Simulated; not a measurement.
# Cs2LiScF6: scans of the energy surface

The task, for Cs2LiScF6: get the zone-centre phonons and push the atoms along a low mode and relax.

Method: DFT PBEsol, scalar-relativistic, plane waves, PAW.

3 further runs of the same task are left out: 3 set aside as unsound or not needed.

**1. The starting structure**

It takes space group Fm-3m (No. 225, cubic). The conventional cell has a = 8.593 Å, b = 8.593 Å, c = 8.593 Å, α = 90.00°, β = 90.00°, γ = 90.00°. Cs (site symmetry -43m) is surrounded by 12 F at 3.04 Å. Around Li (site symmetry m-3m) lie 6 F at 2.26 Å. Sc (site symmetry m-3m) is surrounded by 6 F at 2.03 Å. F (site symmetry 4mm) is surrounded by 1 Sc at 2.03 Å and 1 Li at 2.26 Å.

Coordinates:

```xyz
10
Lattice="0.0000 4.2964 4.2964 4.2964 0.0000 4.2964 4.2964 4.2964 0.0000" Properties=species:S:1:pos:R:3 pbc="T T T"
Cs    6.4446    6.4446    6.4446
Cs    2.1482    2.1482    2.1482
Li    4.2964    4.2964    4.2964
Sc    0.0000    0.0000    0.0000
F     2.0349    4.2964    4.2964
F     4.2964    4.2964    2.0349
F     6.5578    4.2964    4.2964
F     4.2964    2.0349    4.2964
F     4.2964    6.5578    4.2964
F     4.2964    4.2964    6.5578
```

It goes back to an entry of the Materials Project, which need not be the stable form.

This cell was relaxed beforehand with the same method: volume 15.86 Å³/atom, gap on the mesh 6.80 eV.

**2. Zero of energy**

Reference values: F = -18305.0165 eV; pressure 0.00 GPa; largest force 0.000 eV/Å; gap on the mesh 6.80 eV. It was computed beforehand with the settings of the runs below.

**3. Harmonic modes of this cell**

input.yaml

```yaml
crystal:
  lattice:
    - [0.0, 4.2963952662, 4.2963952662]
    - [4.2963952662, 0.0, 4.2963952662]
    - [4.2963952662, 4.2963952662, 0.0]
  atoms:
    - { symbol: Cs, position: [0.75, 0.75, 0.75] }
    - { symbol: Cs, position: [0.25, 0.25, 0.25] }
    - { symbol: Li, position: [0.5, 0.5, 0.5] }
    - { symbol: Sc, position: [0.0, 0.0, 0.0] }
    - { symbol: F, position: [0.7631804045, 0.2368195955, 0.2368195955] }
    - { symbol: F, position: [0.2368195955, 0.2368195955, 0.7631804045] }
    - { symbol: F, position: [0.2368195955, 0.7631804045, 0.7631804045] }
    - { symbol: F, position: [0.2368195955, 0.7631804045, 0.2368195955] }
    - { symbol: F, position: [0.7631804045, 0.2368195955, 0.7631804045] }
    - { symbol: F, position: [0.7631804045, 0.7631804045, 0.2368195955] }
basis:
  ecutwfc: 420
kpoints:
  mp_grid: { grid: [6, 6, 6] }
hamiltonian:
  xc: pbesol
scf:
  occupations: { method: gaussian, width: 0.05 }
output:
  eigenvalues: true
phonons:
  method: fd
  supercell: [1, 1, 1]
  amplitude: 0.02
  eigenvectors: true
  dielectric: false
```

On the command line:

```
$ dft run input.yaml --threads 2 --pin off --max-ram 5120MiB --backend cpu --events-out ev --progress --plain --runs-dir out
```

Log, shortened:

```text
Warning: RAYON_NUM_THREADS=2 ignored (pool sized by the plan → 2); use --threads N
[...]
Pseudopotentials: kind: paw
Pseudopotential: Cs, paw, valence charge 9, recommended cutoff 420 eV (normal), Cs.paw
Pseudopotential: Li, paw, valence charge 3, recommended cutoff 420 eV (normal), Li.paw
Pseudopotential: Sc, paw, valence charge 11, recommended cutoff 420 eV (normal), Sc.paw
Pseudopotential: F, paw, valence charge 7, recommended cutoff 420 eV (normal), F.paw
Functional definition: PBEsol
[...]
Crystal: 10 atoms, lattice volume = 158.614 Å³
Basis set: ecut = 420 eV, 3119 PW (Γ), exchange–correlation on 90×90×90 points (8 copies of the dense FFT grid, shifted against one another)
Bands: 47, of which v1, the nominal top of the filled ones, is band 37 counted from 1 (36 counted from 0)
Symmetry: 48 space group operations
k-points: 16 of 216
[...]
SCF iter   1: F=—  HF=-18305.064211 eV  |F-HF|=—  |Δ(HF+E_count)|=         —  Δρ=1.30e-2  dr2=1.78e-1  ethr=1.77e-3  ⟨swp⟩=6.6  Hψ=3255  notcnv=0
[...]
Symmetry: 8 space group operations
[...]
SCF iter   7: F=-18305.014896 eV  HF=-18305.014896 eV  |F-HF|=1.09e-11  |Δ(HF+E_count)|=  1.20e-10  Δρ=1.30e-7  dr2=1.95e-11  ethr=1.00e-12  ⟨swp⟩=2.9  Hψ=4868  notcnv=0
[...]
SCF converged after 8 iterations
Free energy (F): -18305.016525 eV
[...]
E sigma→0 (E₀):  -18305.016525 eV
Fermi energy:    6.186836 eV
[...]
--- Forces (eV/Å), atoms counted from 1 ---
  atom   1  Cs    -0.00000000     0.00000000     0.00000000
  atom   2  Cs    -0.00000000     0.00000000    -0.00000000
  atom   3  Li     0.00000000    -0.00000000     0.00000000
  atom   4  Sc     0.00000000    -0.00000000    -0.00000000
  atom   5  F      0.00041465    -0.00000000     0.00000000
  atom   6  F      0.00000000    -0.00000000     0.00041465
  atom   7  F     -0.00041465     0.00000000    -0.00000000
  atom   8  F      0.00000000     0.00041465     0.00000000
[...]
--- Band table (eV; the first three rows and the last of 16) ---
[...]
--- Phonons: 6 displaced members + reference (amplitude 0.02 Å, Σ member SCF iterations 51) ---
  symmetry images taken by strict's conditions (phonons.symmetry_images: auto; settled by no image being taken that strict refuses)
  ASR residual: 1.711e-3 → 0.000e0 eV/Å²; symmetrization residual: 3.174e-4 eV/Å²
  largest component of a force at the reference: 4.1e-4 eV/Å
  ASR residual per site (eV/Å²): 1.88e-4 1.88e-4 1.08e-4 1.71e-3 6.26e-4 6.26e-4 6.26e-4 6.26e-4 6.26e-4 6.26e-4
  Γ frequencies (cm⁻¹): 0.00 0.00 0.00 37.99 37.99 37.99 83.52 83.52 83.52 129.47 129.47 129.47 136.12 136.12 136.12 178.25 178.25 178.25 239.64 239.64 239.64 244.67 244.67 244.67 312.09 312.09 424.27 424.27 424.27 457.25
  density of states and harmonic sums: on the 13×13×13 q-mesh, interpolated from the force constants of a 1×1×1 supercell (no non-analytic term)
  largest difference from the sums on the solved wave vectors: F 4.06e-2 eV, S 8.70e-5 and C_V 7.05e-5 eV/K
[...]
```

Run time: 2.4 min. Hardware: 2 threads of Intel Xeon at 2.50GHz (Skylake/Cascade Lake), shared host; peak memory 0.76 GiB.

Wavenumbers in cm⁻¹, from the file of eigenvectors (i: imaginary; no LO–TO term): 1: 0, 2: 0, 3: 0, 4: 38, 5: 38, 6: 38, 7: 84, 8: 84, 9: 84, 10: 129, 11: 129, 12: 129, 13: 136, 14: 136, 15: 136, 16: 178, 17: 178, 18: 178, 19: 240, 20: 240, 21: 240, 22: 245, 23: 245, 24: 245, 25: 312, 26: 312, 27: 424, 28: 424, 29: 424, 30: 457. Three modes near zero are the rigid translations.

**4. Breaking the symmetry**

The atoms are moved along a mode of 38 cm⁻¹:

```
atom  ux (Å)  uy (Å)  uz (Å)
 Cs1   0.003   0.003   0.003
 Cs2   0.003   0.003   0.003
 Li3   0.087   0.087   0.087
 Sc4  -0.006  -0.006  -0.006
  F5  -0.024  -0.004  -0.004
  F6  -0.004  -0.004  -0.024
  F7  -0.024  -0.004  -0.004
  F8  -0.004  -0.024  -0.004
  F9  -0.004  -0.024  -0.004
 F10  -0.004  -0.004  -0.024
```

(Continued in part 2 of 2.)
